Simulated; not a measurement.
**AgPt2: electrostatic potential with PBE**

The system is AgPt2, a slab with vacuum.

```
Ag Pt
1.0
     2.77012    0.00000    0.00000
    -1.38506    2.39899    0.00000
     0.00000    0.00000   26.74945
Ag Pt
2 4
Direct
  0.66667 0.33333 0.28038
  0.33333 0.66667 0.71962
  0.00000 0.00000 0.36974
  0.33333 0.66667 0.45680
  0.66667 0.33333 0.54320
  0.00000 0.00000 0.63026
```

The cell isn't the ideal one: the (0 0 1) slab of AgPt4, cut from the database cell, not relaxed.

```json
{
  "Program": "unnamed code",
  "Task": "electrostatic potential",
  "Functional": "PBE",
  "Potentials or basis": "built-in PAW",
  "Cutoff": "420 eV (not typed: the program's choice for these potentials)",
  "k mesh": "11 × 11 × 1",
  "Occupations": "fermi-dirac, width 0.05 eV",
  "Spin": "no spin polarisation",
  "Boundary along the surface normal": "dipole_correction",
  "Miller": "[0, 0, 1]",
  "Bulk formula": "AgPt4"
}
```

| Quantity | Value |
| --- | --- |
| Largest force | 0.108 eV/Å |
| Band gap on the k mesh | none (metal or under the smearing width) |
| Work function of the upper face | 4.76 eV |
| Work function of the lower face | 4.76 eV |
| Dipole across the slab | 0.000 e·Å |

Forces on the atoms (eV/Å):
```
Ag   0.000  0.000 -0.108
Pt   0.000  0.000 -0.037
Pt   0.000  0.000  0.065
Pt   0.000  0.000 -0.065
Pt   0.000  0.000  0.037
Ag   0.000  0.000  0.108
```

Levels at points of the mesh, in eV from the Fermi level:
| k point | band 53 | band 54 | band 55 | band 56 | band 57 | band 58 | band 59 | band 60 |
| --- | --- | --- | --- | --- | --- | --- | --- | --- |
| (0.00, 0.00, 0.00) | -1.48 | -1.19 | -1.19 | -0.59 | -0.59 | -0.43 | -0.11 | -0.11 |

It took 6.9 s on 4 threads of Arm Neoverse V2, with other jobs on the host, peak memory 0.61 GiB.

The run has no spin-orbit coupling, so splittings on Pt are missing.
